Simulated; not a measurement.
# H2SeO4: field gradients as cell or settings change, part 3 of 4

Starting from relaxed positions, H2SeO4 is deformed in several ways, and the gradients at the nuclei are followed. The cell is a COD entry.

DFT, PBE, plane-wave PAW, default files, scalar-relativistic. The steps go on from the part before.

### Step 4. Volume scaled by 1.04, ions relaxed

Input file input.yaml:

```yaml
crystal:
  lattice:
    - [4.6841398717, 0.0, 0.0]
    - [0.0, 8.2883531348, 0.0]
    - [0.0, 0.0, 8.6540023637]
  atoms:
    - { symbol: H, position: [0.1876285926, 0.2731905074, 0.2928479443] }
    - { symbol: H, position: [0.6876285926, 0.2268094926, 0.7071520557] }
    - { symbol: H, position: [0.3123714074, 0.7268094926, 0.7928479443] }
    - { symbol: H, position: [0.8123714074, 0.7731905074, 0.2071520557] }
    - { symbol: H, position: [0.7388905009, 0.5410157973, 0.4901724532] }
    - { symbol: H, position: [0.2388905009, 0.9589842027, 0.5098275468] }
    - { symbol: H, position: [0.7611094991, 0.4589842027, -0.0098275468] }
    - { symbol: H, position: [0.2611094991, 0.0410157973, 1.0098275468] }
    - { symbol: Se, position: [0.185716291, 0.5385518431, 0.377036162] }
    - { symbol: Se, position: [0.685716291, 0.9614481569, 0.622963838] }
    - { symbol: Se, position: [0.314283709, 0.4614481569, 0.877036162] }
    - { symbol: Se, position: [0.814283709, 0.0385518431, 0.122963838] }
    - { symbol: O, position: [0.3416131357, 0.355636902, 0.3252239266] }
    - { symbol: O, position: [0.8416131357, 0.144363098, 0.6747760734] }
    - { symbol: O, position: [0.1583868643, 0.644363098, 0.8252239266] }
    - { symbol: O, position: [0.6583868643, 0.855636902, 0.1747760734] }
    - { symbol: O, position: [0.9284858015, 0.4791836476, 0.5119691772] }
    - { symbol: O, position: [0.4284858015, 0.0208163524, 0.4880308228] }
    - { symbol: O, position: [0.5715141985, 0.5208163524, 0.0119691772] }
    - { symbol: O, position: [0.0715141985, 0.9791836476, 0.9880308228] }
    - { symbol: O, position: [0.4508767449, 0.6372520407, 0.4606715854] }
    - { symbol: O, position: [0.9508767449, 0.8627479593, 0.5393284146] }
    - { symbol: O, position: [0.0491232551, 0.3627479593, 0.9606715854] }
    - { symbol: O, position: [0.5491232551, 0.1372520407, 0.0393284146] }
    - { symbol: O, position: [0.034936797, 0.6268459047, 0.2267682831] }
    - { symbol: O, position: [0.534936797, 0.8731540953, 0.7732317169] }
    - { symbol: O, position: [0.465063203, 0.3731540953, 0.7267682831] }
    - { symbol: O, position: [0.965063203, 0.1268459047, 0.2732317169] }
kpoints:
  mp_grid: { grid: [5, 3, 3] }
scf:
  occupations: { method: fermi_dirac, width: 0.02 }
hamiltonian:
  xc: pbe
  pseudopotentials: { kind: paw }
output:
  forces: true
  stress: true
  populations: true
  efg:
    quadrupole_moments_barn: { H: 0.00285783, O: -0.02558 }
    contact_densities: true
relax:
  f_tol: 0.02
  max_steps: 60
```

The run is started by

```bash
dft run input.yaml --threads 4 --pin off --max-ram 8192MiB --backend cpu --events-out ev --progress --plain --runs-dir out
```

Standard output:

```text
Warning: output.stress: scf.convergence.dr2_threshold = 1e-7 eV (the SCF's general default) is looser than the 2.8e-9 eV advised for a printed stress (1e-10 eV for each atom of the cell: 28). What an SCF threshold leaves in a stress goes as its square root, and in the free energy as the threshold itself, and one threshold admits the most on a small cell: of the crystals measured, under no hybrid functional and no lock of the moments, on runs that ended without the residual-converged pass, on stresses that held no estimate of that error, the worst erred by over 100 MPa in a component at 1e-7 eV an atom and by under 5 at 1e-10. Every solve of this run answers to scf.convergence.dr2_threshold, and the tensor of one is reported: a single SCF on the reported geometry and on this run's grids (its basis.xc_grid and basis.ecutrho_ratio typed), with scf.convergence.dr2_threshold at 2.8e-9 eV or tighter, prints it and tightens no other solve. Else set scf.convergence.dr2_threshold to 2.8e-9 eV or tighter. The threshold is an SCF's pass mark: one that does not reach it within its budget of iterations ends unconverged, or closes short of it on a stop that the run arms, and scf.convergence.dr2_threshold's page says what that costs each kind of run
Warning: RAYON_NUM_THREADS=4 ignored (pool sized by the plan → 4); use --threads N
Engine: dft, aarch64-unknown-linux-gnu
Pseudopotentials: kind: paw
Pseudopotential: H, paw, valence charge 1, recommended cutoff 420 eV (normal), H.paw
Pseudopotential: Se, paw, valence charge 16, recommended cutoff 420 eV (normal), Se.paw
Pseudopotential: O, paw, valence charge 6, recommended cutoff 420 eV (normal), O.paw
Functional definition: PBE
  parameter kappa = 0.804
  parameter beta = 0.06672455060314922
  exchange = pbe_x(kappa = kappa, mu = beta*pi^2/3)
  correlation = pbe_c(beta = beta)
Crystal: 28 atoms, lattice volume = 335.981 Å³
Basis set: ecut = 420 eV, 6533 PW (Γ), exchange–correlation on 64×120×120 points (8 copies of the dense FFT grid, shifted against one another)
Bands: 112, of which v1, the nominal top of the filled ones, is band 84 counted from 1 (83 counted from 0)
Symmetry: 4 space group operations
Space group: P212121 (ITA 19), of the structure as read, at distance tolerance 7.0e-5 Å
k-points: 12 of 45 (time reversal used)
Non-local potential: H, projectors of the file, l = 0: 2, l = 1: 1
Non-local potential: Se, projectors of the file, l = 0: 2, l = 1: 2, l = 2: 3, l = 3: 1
Non-local potential: O, projectors of the file, l = 0: 2, l = 1: 2, l = 2: 1
PAW form: soft (Blöchl's): semilocal exchange-correlation on the pseudo side does not see the compensation charge
PAW one-centre angular grid: H, 110 points (default); XC on 64 Gauss nodes
PAW one-centre angular grid: Se, 590 points (default); XC on 64 Gauss nodes
PAW one-centre angular grid: O, 110 points (default); XC on 64 Gauss nodes
Initial density: superposition of atomic densities (neutral atoms: chi_scale 0, normalization atom), corrected by the library's trained network
Initial wavefunctions: pseudopotential atomic-orbital guess
Functional: x = pbe(κ = 0.804, μ = 0.2195149727645171), c = pbe(β = 0.06672455060314922)
SCF iter   1: F=—  HF=-31062.359151 eV  |F-HF|=—  |Δ(HF+E_count)|=         —  Δρ=3.41e-3  dr2=3.79e-2  ethr=1.77e-3  ⟨swp⟩=5.6  Hψ=5528  notcnv=0  defer=113
preconditioner: auto → Resta (q_TF=auto, 2.431 Å⁻¹)  ε∞=3.1  [insulator: Δε(μ)=3.217 eV  Ē_g=15.697 eV  σ=0.020 eV  W_gap=1.00  n_scr=78 (ndim 8)  ℏωp=22.9 eV  f_vac=0.199  D(μ)=0.00/eV (n_scr^D=0)  ε∞_Penn≈3.1]
SCF iter   2: F=—  HF=-31062.355494 eV  |F-HF|=—  |Δ(HF+E_count)|=   3.66e-3  Δρ=1.98e-3  dr2=7.16e-3  ethr=2.26e-5  ⟨swp⟩=2.9  Hψ=2052  notcnv=0  defer=288
SCF iter   3: F=—  HF=-31062.355756 eV  |F-HF|=—  |Δ(HF+E_count)|=   2.62e-4  Δρ=7.88e-4  dr2=1.91e-3  ethr=4.26e-6  ⟨swp⟩=2.0  Hψ=1637  notcnv=0  defer=288
SCF iter   4: F=—  HF=-31062.356287 eV  |F-HF|=—  |Δ(HF+E_count)|=   5.31e-4  Δρ=3.72e-4  dr2=4.13e-4  ethr=1.14e-6  ⟨swp⟩=2.6  Hψ=1679  notcnv=0  defer=288
SCF iter   5: F=—  HF=-31062.356430 eV  |F-HF|=—  |Δ(HF+E_count)|=   1.43e-4  Δρ=1.13e-4  dr2=5.23e-5  ethr=2.46e-7  ⟨swp⟩=2.0  Hψ=1617  notcnv=0  defer=288
SCF iter   6: F=-31062.356442 eV  HF=-31062.356441 eV  |F-HF|=7.18e-7  |Δ(HF+E_count)|=   1.13e-5  Δρ=3.12e-5  dr2=3.58e-6  ethr=5.95e-9  ⟨swp⟩=3.0  Hψ=4776  notcnv=0
SCF 1 converged in 6 iterations: F = -31062.356442 eV  dr2 = 3.58e-6
relax step   1: F+E_penalty+E_count = -31062.35644208 eV  Δ(F+E_penalty+E_count) = +0.000e0 eV  max|allowed force component| = 6.112e-1 eV/Å  Δτ_max = 0.0000 Å  (6 SCF iters, dr2 threshold 1.00e-5 eV, accepted)
Initial density: handed on by an earlier stage of this run
Initial wavefunctions: those handed on with the density
iter 1 solved again at ethr=4.30e-5 eV; its pass at ethr=3.10e-3 eV (dr2=7.23e-2 eV) is discarded
SCF iter   1: F=—  HF=-31062.479228 eV  |F-HF|=—  |Δ(HF+E_count)|=         —  Δρ=8.99e-3  dr2=7.54e-2  ethr=4.30e-5  ⟨swp⟩=2.0  Hψ=3913  notcnv=0  defer=288
preconditioner: auto → Resta (q_TF=auto, 2.431 Å⁻¹)  ε∞=3.1  [insulator: Δε(μ)=3.354 eV  Ē_g=15.869 eV  σ=0.020 eV  W_gap=1.00  n_scr=78 (ndim 8)  ℏωp=22.9 eV  f_vac=0.205  D(μ)=0.00/eV (n_scr^D=0)  ε∞_Penn≈3.1]
SCF iter   2: F=—  HF=-31062.467942 eV  |F-HF|=—  |Δ(HF+E_count)|=   1.13e-2  Δρ=4.23e-3  dr2=1.57e-2  ethr=4.30e-5  ⟨swp⟩=2.0  Hψ=1652  notcnv=0  defer=288
SCF iter   3: F=—  HF=-31062.468735 eV  |F-HF|=—  |Δ(HF+E_count)|=   7.93e-4  Δρ=1.39e-3  dr2=3.20e-3  ethr=9.36e-6  ⟨swp⟩=2.0  Hψ=1676  notcnv=0  defer=288
SCF iter   4: F=—  HF=-31062.468480 eV  |F-HF|=—  |Δ(HF+E_count)|=   2.56e-4  Δρ=3.81e-4  dr2=3.61e-4  ethr=1.91e-6  ⟨swp⟩=2.0  Hψ=1778  notcnv=0  defer=288
SCF iter   5: F=—  HF=-31062.468479 eV  |F-HF|=—  |Δ(HF+E_count)|=   6.03e-7  Δρ=1.40e-4  dr2=6.06e-5  ethr=2.15e-7  ⟨swp⟩=2.0  Hψ=1667  notcnv=0  defer=288
SCF iter   6: F=-31062.468493 eV  HF=-31062.468490 eV  |F-HF|=3.07e-6  |Δ(HF+E_count)|=   1.08e-5  Δρ=4.32e-5  dr2=7.22e-6  ethr=1.39e-8  ⟨swp⟩=4.0  Hψ=3893  notcnv=0
SCF 2 converged in 6 iterations: F = -31062.468493 eV  dr2 = 7.22e-6
relax step   2: F+E_penalty+E_count = -31062.46849281 eV  Δ(F+E_penalty+E_count) = -1.121e-1 eV  max|allowed force component| = 3.183e-1 eV/Å  Δτ_max = 0.0402 Å  (6 SCF iters, dr2 threshold 2.33e-5 eV, accepted)
SCF iter   1: F=—  HF=-31062.511793 eV  |F-HF|=—  |Δ(HF+E_count)|=         —  Δρ=6.75e-3  dr2=4.78e-2  ethr=2.43e-4  ⟨swp⟩=4.2  Hψ=2892  notcnv=0  defer=288
preconditioner: auto → Resta (q_TF=auto, 2.431 Å⁻¹)  ε∞=3.1  [insulator: Δε(μ)=3.523 eV  Ē_g=15.997 eV  σ=0.020 eV  W_gap=1.00  n_scr=78 (ndim 8)  ℏωp=22.9 eV  f_vac=0.211  D(μ)=0.00/eV (n_scr^D=0)  ε∞_Penn≈3.1]
SCF iter   2: F=—  HF=-31062.503080 eV  |F-HF|=—  |Δ(HF+E_count)|=   8.71e-3  Δρ=3.02e-3  dr2=7.87e-3  ethr=2.85e-5  ⟨swp⟩=2.7  Hψ=2175  notcnv=0  defer=288
SCF iter   3: F=—  HF=-31062.503253 eV  |F-HF|=—  |Δ(HF+E_count)|=   1.73e-4  Δρ=1.01e-3  dr2=1.18e-3  ethr=4.69e-6  ⟨swp⟩=2.0  Hψ=1650  notcnv=0  defer=288
SCF iter   4: F=—  HF=-31062.503634 eV  |F-HF|=—  |Δ(HF+E_count)|=   3.81e-4  Δρ=2.24e-4  dr2=9.77e-5  ethr=7.00e-7  ⟨swp⟩=2.0  Hψ=1776  notcnv=0  defer=288
SCF iter   5: F=—  HF=-31062.503648 eV  |F-HF|=—  |Δ(HF+E_count)|=   1.42e-5  Δρ=1.06e-4  dr2=3.52e-5  ethr=5.81e-8  ⟨swp⟩=2.0  Hψ=2064  notcnv=0  defer=288
SCF iter   6: F=-31062.503648 eV  HF=-31062.503648 eV  |F-HF|=4.12e-7  |Δ(HF+E_count)|=   3.77e-7  Δρ=3.18e-5  dr2=3.00e-6  ethr=3.77e-9  ⟨swp⟩=3.0  Hψ=4583  notcnv=0
SCF 3 converged in 6 iterations: F = -31062.503648 eV  dr2 = 3.00e-6
relax step   3: F+E_penalty+E_count = -31062.50364839 eV  Δ(F+E_penalty+E_count) = -3.516e-2 eV  max|allowed force component| = 3.717e-2 eV/Å  Δτ_max = 0.0305 Å  (6 SCF iters, dr2 threshold 6.33e-6 eV, accepted)
[... 10 lines left out ...]
relax step   4: F+E_penalty+E_count = -31062.50270363 eV  Δ(F+E_penalty+E_count) = +9.448e-4 eV  max|allowed force component| = 4.140e-2 eV/Å  Δτ_max = 0.0316 Å  (8 SCF iters, rejected (line search))
[... 11 lines left out ...]
relax step   5: F+E_penalty+E_count = -31062.50527328 eV  Δ(F+E_penalty+E_count) = -1.625e-3 eV  max|allowed force component| = 2.180e-2 eV/Å  Δτ_max = 0.0158 Å  (9 SCF iters, accepted)
SCF iter   1: F=—  HF=-31062.505163 eV  |F-HF|=—  |Δ(HF+E_count)|=         —  Δρ=1.00e-3  dr2=8.07e-4  ethr=5.19e-6  ⟨swp⟩=2.0  Hψ=2460  notcnv=0  defer=288
preconditioner: auto → Resta (q_TF=auto, 2.431 Å⁻¹)  ε∞=3.1  [insulator: Δε(μ)=3.521 eV  Ē_g=15.985 eV  σ=0.020 eV  W_gap=1.00  n_scr=78 (ndim 8)  ℏωp=22.9 eV  f_vac=0.211  D(μ)=0.00/eV (n_scr^D=0)  ε∞_Penn≈3.1]
SCF iter   2: F=—  HF=-31062.505072 eV  |F-HF|=—  |Δ(HF+E_count)|=   9.05e-5  Δρ=4.98e-4  dr2=2.01e-4  ethr=4.80e-7  ⟨swp⟩=1.0  Hψ=1548  notcnv=0  defer=288
SCF iter   3: F=—  HF=-31062.505085 eV  |F-HF|=—  |Δ(HF+E_count)|=   1.25e-5  Δρ=1.51e-4  dr2=6.11e-5  ethr=1.20e-7  ⟨swp⟩=2.0  Hψ=1671  notcnv=0  defer=288
SCF iter   4: F=—  HF=-31062.505425 eV  |F-HF|=—  |Δ(HF+E_count)|=   3.41e-4  Δρ=3.34e-5  dr2=2.30e-6  ethr=3.64e-8  ⟨swp⟩=2.0  Hψ=1682  notcnv=0  defer=288
SCF iter   5: F=—  HF=-31062.505426 eV  |F-HF|=—  |Δ(HF+E_count)|=   5.56e-7  Δρ=1.14e-5  dr2=3.68e-7  ethr=1.37e-9  ⟨swp⟩=2.0  Hψ=1824  notcnv=0  defer=288
SCF iter   6: F=-31062.505426 eV  HF=-31062.505426 eV  |F-HF|=1.89e-8  |Δ(HF+E_count)|=   1.16e-8  Δρ=3.48e-6  dr2=3.47e-8  ethr=5.95e-11  ⟨swp⟩=5.0  Hψ=4219  notcnv=0
SCF 6 converged in 6 iterations: F = -31062.505426 eV  dr2 = 3.47e-8
relax step   6: F+E_penalty+E_count = -31062.50542597 eV  Δ(F+E_penalty+E_count) = -1.527e-4 eV  max|allowed force component| = 6.172e-3 eV/Å  Δτ_max = 0.0041 Å  (6 SCF iters, accepted)
NSCF: frozen V_eff on 12 k-points
the band table was solved once a step of the walk had ended and its energy, with any forces and stress, was formed, with the checks that follow a solve (7249 applications of the Hamiltonian). They found nothing against the state; the energy, forces and stress were not computed again (output.eigenvalues in the input reference)
SCF converged after 6 iterations
Free energy (F): -31062.505426 eV
Harris-Foulkes:  -31062.505426 eV  (|F-HF|=1.89e-8)
Internal energy: -31062.505426 eV  (E = F + TS)
E sigma→0 (E₀):  -31062.505426 eV
Fermi energy:    2.815647 eV
--- Per-component energies (eV) ---
[... 14 lines left out ...]
--- Forces (eV/Å), atoms counted from 1 ---
  atom   1  H      0.00279828     0.00407865     0.00090288
  atom   2  H      0.00279828    -0.00407865    -0.00090288
  atom   3  H     -0.00279828    -0.00407865     0.00090288
  atom   4  H     -0.00279828     0.00407865    -0.00090288
  atom   5  H      0.00172683    -0.00231867     0.00066737
  atom   6  H      0.00172683     0.00231867    -0.00066737
[... 22 lines left out ...]
  max |Σ_I F_I| component: 1.73e-18 eV/Å
--- Stress (GPa, compression-positive) ---
        0.890234       0.000000       0.000000
        0.000000       1.257567       0.000000
        0.000000       0.000000       1.348862
  P = ⅓ Tr σ = 1.1656 GPa (11.656 kbar)
--- PAW observables at the nuclei: V_zz in 10²¹ V/m², potentials from the cell's mean, atoms counted from 1 ---
  atom   1  H  V_zz =    +2.530690   η = 0.1616   by run symmetry: allowed   C_q = +0.1749 MHz
            electrostatic potential = -34.444673 V   contact ρ = 2.600984 e/Å³
  atom   2  H  V_zz =    +2.530690   η = 0.1616   by run symmetry: allowed   C_q = +0.1749 MHz
            electrostatic potential = -34.444673 V   contact ρ = 2.600984 e/Å³
  atom   3  H  V_zz =    +2.530690   η = 0.1616   by run symmetry: allowed   C_q = +0.1749 MHz
            electrostatic potential = -34.444673 V   contact ρ = 2.600984 e/Å³
  atom   4  H  V_zz =    +2.530690   η = 0.1616   by run symmetry: allowed   C_q = +0.1749 MHz
            electrostatic potential = -34.444673 V   contact ρ = 2.600984 e/Å³
  atom   5  H  V_zz =    +2.317022   η = 0.1642   by run symmetry: allowed   C_q = +0.1601 MHz
            electrostatic potential = -34.449211 V   contact ρ = 2.563264 e/Å³
  atom   6  H  V_zz =    +2.317022   η = 0.1642   by run symmetry: allowed   C_q = +0.1601 MHz
            electrostatic potential = -34.449211 V   contact ρ = 2.563264 e/Å³
  atom   7  H  V_zz =    +2.317022   η = 0.1642   by run symmetry: allowed   C_q = +0.1601 MHz
            electrostatic potential = -34.449211 V   contact ρ = 2.563264 e/Å³
  atom   8  H  V_zz =    +2.317022   η = 0.1642   by run symmetry: allowed   C_q = +0.1601 MHz
            electrostatic potential = -34.449211 V   contact ρ = 2.563264 e/Å³
  atom   9  Se V_zz =    -7.816112   η = 0.6333   by run symmetry: allowed
            electrostatic potential = -4699.911242 V   contact ρ = 262853.567546 e/Å³
  atom  10  Se V_zz =    -7.816112   η = 0.6333   by run symmetry: allowed
            electrostatic potential = -4699.911242 V   contact ρ = 262853.567546 e/Å³
  atom  11  Se V_zz =    -7.816112   η = 0.6333   by run symmetry: allowed
            electrostatic potential = -4699.911242 V   contact ρ = 262853.567546 e/Å³
  atom  12  Se V_zz =    -7.816112   η = 0.6333   by run symmetry: allowed
            electrostatic potential = -4699.911242 V   contact ρ = 262853.567546 e/Å³
  atom  13  O  V_zz =   +16.072857   η = 0.9052   by run symmetry: allowed   C_q = -9.9414 MHz
            electrostatic potential = -616.367842 V   contact ρ = 2158.833458 e/Å³
  atom  14  O  V_zz =   +16.072857   η = 0.9052   by run symmetry: allowed   C_q = -9.9414 MHz
            electrostatic potential = -616.367842 V   contact ρ = 2158.833458 e/Å³
  atom  15  O  V_zz =   +16.072857   η = 0.9052   by run symmetry: allowed   C_q = -9.9414 MHz
            electrostatic potential = -616.367842 V   contact ρ = 2158.833458 e/Å³
  atom  16  O  V_zz =   +16.072857   η = 0.9052   by run symmetry: allowed   C_q = -9.9414 MHz
            electrostatic potential = -616.367842 V   contact ρ = 2158.833458 e/Å³
  atom  17  O  V_zz =   +16.073694   η = 0.8508   by run symmetry: allowed   C_q = -9.9419 MHz
            electrostatic potential = -616.393463 V   contact ρ = 2159.086627 e/Å³
  atom  18  O  V_zz =   +16.073694   η = 0.8508   by run symmetry: allowed   C_q = -9.9419 MHz
            electrostatic potential = -616.393463 V   contact ρ = 2159.086627 e/Å³
  atom  19  O  V_zz =   +16.073694   η = 0.8508   by run symmetry: allowed   C_q = -9.9419 MHz
            electrostatic potential = -616.393463 V   contact ρ = 2159.086627 e/Å³
  atom  20  O  V_zz =   +16.073694   η = 0.8508   by run symmetry: allowed   C_q = -9.9419 MHz
            electrostatic potential = -616.393463 V   contact ρ = 2159.086627 e/Å³
  atom  21  O  V_zz =   +18.757311   η = 0.1461   by run symmetry: allowed   C_q = -11.6018 MHz
            electrostatic potential = -617.156812 V   contact ρ = 2160.695989 e/Å³
  atom  22  O  V_zz =   +18.757311   η = 0.1461   by run symmetry: allowed   C_q = -11.6018 MHz
            electrostatic potential = -617.156812 V   contact ρ = 2160.695989 e/Å³
  atom  23  O  V_zz =   +18.757311   η = 0.1461   by run symmetry: allowed   C_q = -11.6018 MHz
            electrostatic potential = -617.156812 V   contact ρ = 2160.695989 e/Å³
  atom  24  O  V_zz =   +18.757311   η = 0.1461   by run symmetry: allowed   C_q = -11.6018 MHz
            electrostatic potential = -617.156812 V   contact ρ = 2160.695989 e/Å³
  atom  25  O  V_zz =   +18.620932   η = 0.1432   by run symmetry: allowed   C_q = -11.5174 MHz
            electrostatic potential = -617.165586 V   contact ρ = 2160.787907 e/Å³
  atom  26  O  V_zz =   +18.620932   η = 0.1432   by run symmetry: allowed   C_q = -11.5174 MHz
            electrostatic potential = -617.165586 V   contact ρ = 2160.787907 e/Å³
  atom  27  O  V_zz =   +18.620932   η = 0.1432   by run symmetry: allowed   C_q = -11.5174 MHz
            electrostatic potential = -617.165586 V   contact ρ = 2160.787907 e/Å³
  atom  28  O  V_zz =   +18.620932   η = 0.1432   by run symmetry: allowed   C_q = -11.5174 MHz
            electrostatic potential = -617.165586 V   contact ρ = 2160.787907 e/Å³
--- Band table (eV; the first three rows and the last of 12) ---
[... 4 lines left out ...]
--- Relaxed structure (6 steps of the walk, 5 accepted, 0 SCFs on fresh bases) ---
  F+E_penalty+E_count = -31062.50542597 eV   max|allowed force component| = 6.172e-3 eV/Å
  atoms:
    - { symbol: H, position: [0.17946927768096677, 0.2761335605033133, 0.29224350314184067] }
    - { symbol: H, position: [0.6794692776809668, 0.22386643949668683, 0.7077564968581592] }
    - { symbol: H, position: [0.32053072231903323, 0.7238664394966869, 0.7922435031418409] }
    - { symbol: H, position: [0.8205307223190332, 0.7761335605033133, 0.20775649685815933] }
    - { symbol: H, position: [0.739480494464856, 0.5411843136359565, 0.4850310885790843] }
    - { symbol: H, position: [0.239480494464856, 0.9588156863640437, 0.5149689114209158] }
    - { symbol: H, position: [0.760519505535144, 0.4588156863640435, -0.014968911420915802] }
    - { symbol: H, position: [0.2605195055351439, 0.04118431363595652, 1.0149689114209157] }
    - { symbol: Se, position: [0.18336449459383186, 0.5390117086715418, 0.37526969858004666] }
    - { symbol: Se, position: [0.6833644945938318, 0.9609882913284583, 0.6247303014199534] }
    - { symbol: Se, position: [0.31663550540616814, 0.46098829132845837, 0.8752696985800467] }
    - { symbol: Se, position: [0.8166355054061682, 0.03901170867154168, 0.12473030141995337] }
    - { symbol: O, position: [0.332455453589808, 0.3569794468628154, 0.3236301052181072] }
    - { symbol: O, position: [0.8324554535898077, 0.1430205531371846, 0.6763698947818928] }
    - { symbol: O, position: [0.16754454641019206, 0.6430205531371845, 0.8236301052181073] }
    - { symbol: O, position: [0.6675445464101923, 0.8569794468628156, 0.1763698947818928] }
    - { symbol: O, position: [0.927119450028848, 0.48224234322255655, 0.508438161559867] }
    - { symbol: O, position: [0.4271194500288477, 0.0177576567774435, 0.4915618384401331] }
    - { symbol: O, position: [0.5728805499711522, 0.5177576567774436, 0.008438161559866899] }
    - { symbol: O, position: [0.07288054997115223, 0.9822423432225564, 0.991561838440133] }
    - { symbol: O, position: [0.44693640082414077, 0.6338063489755051, 0.4586996475315505] }
    - { symbol: O, position: [0.9469364008241407, 0.866193651024495, 0.5413003524684497] }
    - { symbol: O, position: [0.05306359917585937, 0.3661936510244949, 0.9586996475315502] }
    - { symbol: O, position: [0.5530635991758593, 0.13380634897550514, 0.0413003524684496] }
    - { symbol: O, position: [0.036247025748451046, 0.6277934713340367, 0.22730130300151197] }
    - { symbol: O, position: [0.5362470257484511, 0.8722065286659634, 0.7726986969984881] }
    - { symbol: O, position: [0.46375297425154893, 0.3722065286659634, 0.727301303001512] }
    - { symbol: O, position: [0.9637529742515492, 0.1277934713340367, 0.27269869699848803] }
--- Löwdin populations: 28 sites ---
  site symbol       q [e]
[... 28 lines left out ...]
  spilling = 0.009758 (of n_electrons = 168.000000)
```

Run time: 58 s. Hardware: 4 threads of Arm Neoverse V2, shared host; peak memory 1.3 GiB.

Relaxation path:

```csv
step,energy change (eV),largest force component (eV/Å)
1,0.0000,0.611
2,-0.1121,0.318
3,-0.1472,0.037
4 (rejected),-0.1463,0.041
5,-0.1488,0.022
6,-0.1490,0.006
```

Largest displacement: 0.046 Å (atom 14 and its like, O); mean 0.035 Å.

At the end: gap on the mesh 3.52 eV, largest force 0.009 eV/Å, pressure 1.2 GPa.

What changed since step 2 (V_zz in 10²¹ V/m²):

```csv
site,atoms,"V_zz, PBE relaxed","V_zz, V × 1.04","η, PBE relaxed","η, V × 1.04"
H1,"1, 2, 3, …",2.50,2.53,0.17,0.16
H5,"5, 6, 7, …",2.23,2.32,0.17,0.16
Se,"9, 10, 11, …",-7.59,-7.82,0.62,0.63
O13,"13, 14, 15, …",16.07,16.07,0.90,0.91
O17,"17, 18, 19, …",16.09,16.07,0.84,0.85
O21,"21, 22, 23, …",18.68,18.76,0.15,0.15
O25,"25, 26, 27, …",18.61,18.62,0.14,0.14
```

The sizes of the gradients above 0.15 moved by 0.4 % in the median, 4 % at the site that moves most (small gradients counted from 0.15; H5, 2.23 to 2.32).

[end of part 3 of 4]
